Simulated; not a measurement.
# HfO2: Mo on a Hf site, part 3 of 4

Aim: put Mo on a Hf site into a supercell of HfO2 (P2_12_12 host), relax it, and see where its spin, its levels and any extra charge sit.

DFT PBE, scalar-relativistic, plane waves, PAW.

## Step 5: Energy-resolved densities of the defect cell

Contents of input.yaml:

```yaml
crystal:
  lattice:
    - [-5.080319, 5.164867, 4.890884]
    - [5.080319, -5.164867, 4.890884]
    - [5.080319, 5.164867, -4.890884]
  atoms:
    - { symbol: Mo, position: [0.0092014382, 0.0087863493, 0.2928760038], spin: 1.05 }
    - { symbol: Hf, position: [0.5061587839, 0.5038264729, 0.2811598546] }
    - { symbol: Hf, position: [0.5046124163, 0.0025783801, 0.7794796549] }
    - { symbol: Hf, position: [0.0047569102, 0.5028329566, 0.7795172794] }
    - { symbol: Hf, position: [0.7441307498, 0.0244015553, 0.4978504915] }
    - { symbol: Hf, position: [0.2465944897, 0.5242004432, 0.4980954909] }
    - { symbol: Hf, position: [0.2445471013, 0.0237520017, 1.0012211407] }
    - { symbol: Hf, position: [0.7469334608, 0.5268342667, 1.0007786132] }
    - { symbol: Hf, position: [0.7246285685, 0.224123147, 0.2198952565] }
    - { symbol: Hf, position: [0.2225510207, 0.7252924753, 0.2192947552] }
    - { symbol: Hf, position: [0.2244031405, 0.2254126063, 0.7246588996] }
    - { symbol: Hf, position: [0.7270751824, 0.7284059756, 0.7250629979] }
    - { symbol: Hf, position: [0.0260232423, 0.2454828692, 0.0039384627] }
    - { symbol: Hf, position: [0.5279825705, 0.7475841871, 0.0034005938] }
    - { symbol: Hf, position: [0.526195493, 0.2480955674, 0.5017832966] }
    - { symbol: Hf, position: [0.0268672095, 0.7455457591, 0.5010643651] }
    - { symbol: O, position: [0.9603353093, 0.4600246986, 0.0008503624] }
    - { symbol: O, position: [0.4605977299, 0.9601282972, 0.0007190802] }
    - { symbol: O, position: [0.4610897889, 0.4607100693, 0.5013311957] }
    - { symbol: O, position: [0.9605874362, 0.9599742785, 0.4984575719], spin: 0.01 }
    - { symbol: O, position: [0.2895727967, 0.288928554, 0.0020715655] }
    - { symbol: O, position: [0.7962804827, 0.7957562758, 0.007647587], spin: 0.01 }
    - { symbol: O, position: [0.7890215292, 0.2892481608, 0.499692405] }
    - { symbol: O, position: [0.2898580147, 0.7888152904, 0.4996073041] }
    - { symbol: O, position: [0.7547387271, 0.002738159, 0.2500649599], spin: 0.01 }
    - { symbol: O, position: [0.255129177, 0.5044384188, 0.2509653567] }
    - { symbol: O, position: [0.2533512534, 0.0029178479, 0.7504907437] }
    - { symbol: O, position: [0.7536333463, 0.5045460621, 0.7511544192] }
    - { symbol: O, position: [0.4973264795, 0.2467481991, 0.2511709262] }
    - { symbol: O, position: [0.9966157381, 0.7489241147, 0.250397691], spin: 0.01 }
    - { symbol: O, position: [0.9955274787, 0.2450039439, 0.7500923102] }
    - { symbol: O, position: [0.4969594054, 0.7453548046, 0.7510334571] }
    - { symbol: O, position: [0.2762516342, 0.101827411, 0.4889677198], spin: 0.01 }
    - { symbol: O, position: [0.7822723983, 0.6052481637, 0.4945914828] }
    - { symbol: O, position: [0.7777384617, 0.1016711667, 0.9883612008] }
    - { symbol: O, position: [0.2807665003, 0.6025092582, 0.9916520453] }
    - { symbol: O, position: [0.9699685635, 0.4615240042, 0.322100019] }
    - { symbol: O, position: [0.4690717664, 0.961302965, 0.3224175782] }
    - { symbol: O, position: [0.4695011141, 0.4609470956, 0.8232004578] }
    - { symbol: O, position: [0.9709538706, 0.9626689965, 0.8222990772] }
    - { symbol: O, position: [0.6124630165, 0.2885385176, 0.0083844791] }
    - { symbol: O, position: [0.1101115564, 0.7825198698, 0.0012129658] }
    - { symbol: O, position: [0.1096364102, 0.2823269562, 0.5027296757], spin: 0.01 }
    - { symbol: O, position: [0.6136186231, 0.789561628, 0.5105021078] }
    - { symbol: O, position: [0.1336168227, 0.1397827548, 0.1743641776], spin: 0.07 }
    - { symbol: O, position: [0.6366278154, 0.6441577588, 0.1763044382] }
    - { symbol: O, position: [0.6350051128, 0.1459701517, 0.6747472002] }
    - { symbol: O, position: [0.1389399649, 0.6415676278, 0.673741646] }
magnetization:
  spin_polarized: true
basis:
  ecutwfc: 420
  fft_grid_basis: typed
kpoints:
  mp_grid: { grid: [2, 2, 2] }
hamiltonian:
  xc: pbe
  pseudopotentials: { kind: paw }
scf:
  occupations: { method: gaussian, width: 0.05 }
  n_extra_bands: 18
output:
  forces: true
  stress: false
  eigenvalues: true
  bader: false
  write_density: false
  volumetric_format: npy
  populations: true
  band_densities:
    - { e_range: [-1.28, -0.67] }
    - { e_range: [0.67, 1.28] }
    - { e_range: [-0.81, -0.65] }
    - { e_range: [0.65, 0.93] }
  dos:
    e_range: [-30, 8]
    de: 0.02
    method: { smearing: { sigma: 0.03, scheme: gaussian } }
    projected: { site_lists: { Hf: [Hf], Mo: [Mo], O: [O] } }
checkpoint:
  read: start.run
  write: ck
  compress: false
  write_wavefunctions: false
  write_every: 100000
```

On the command line:

```
> dft run input.yaml --threads 4 --pin off --max-ram 10240MiB --backend cpu --events-out ev --progress --plain --runs-dir out
```

Log, shortened:

```text
Warning: the band count 316 (scf.n_extra_bands) hosts the net moment |M| = 1.1800 μB (N_el = 596) but caps the reachable moment at 2·n_bands − N_el = 36.0000 μB, below the 359 bands that the automatic rule leaves for it — a moment growing past the seed, or the majority channel's smearing [...]
Warning: checkpoint.read: spin seed differs: saved ac6fd2c3b133…, current e3f958750d4b…; the loaded state replaces the seed-built initial guess (but the starting_ns of a DFT+U solve that opens without the state's occupation matrices), so the run may converge into the producing seed's [...]
Warning: RAYON_NUM_THREADS=4 ignored (pool sized by the plan → 4); use --threads N
[...]
    38      O      6.6721     0.0018
    39      O      6.6653     0.0032
    40      O      6.6745     0.0002
    41      O      6.6594     0.0047
    42      O      6.6664     0.0111
    43      O      6.6719     0.0010
    44      O      6.6778     0.0765
    45      O      6.6644     0.0019
    46      O      6.6706     0.0003
    47      O      6.6707     0.0003
  spilling = 0.002593 (of n_electrons = 596.000000)
--- Band densities, each state counted as filled ---
  window                                       electrons  max residual (eV)  cut levels
  e_range: [-1.28, -0.67]            2.000000 + 0.000000             3.7e-6           0
  e_range: [0.67, 1.28]              1.250000 + 2.500000             2.5e-6           0
  e_range: [-0.81, -0.65]            2.000000 + 0.000000             3.7e-6           0
  e_range: [0.65, 0.93]              1.000000 + 2.000000             2.5e-6           0
```

It took 9.8 min on 4 threads of Arm Neoverse N1, shared host; peak memory 4.9 GiB.

A state near the Fermi level.

- The state is localised: about 90 % lies on the atoms within 3.2 Å of the site, which are 20 % of all atoms; mostly on the Mo atom at the site (60 %) and one O atom 2.0 Å from the site (10 %).
- Its character is Mo 4d (70 %) and O 2p (25 %).
- The window holds 2 spin-orbitals, filled, all of one spin.
- The perfect supercell's gap is 3.9 eV at this level.

A state near the Fermi level.

The state is localised: about 85 % lies on the atoms within 3.2 Å of the site, which are 20 % of all atoms; mostly on the Mo atom at the site (55 %) and one O atom 2.0 Å from the site (under 10 %).
Its character is Mo 4d (65 %), O 2p (15 %) and Hf 5d (15 %).
The window holds 3 spin-orbitals, empty.
The perfect supercell's gap is 3.9 eV at this level.

[end of part 3 of 4]
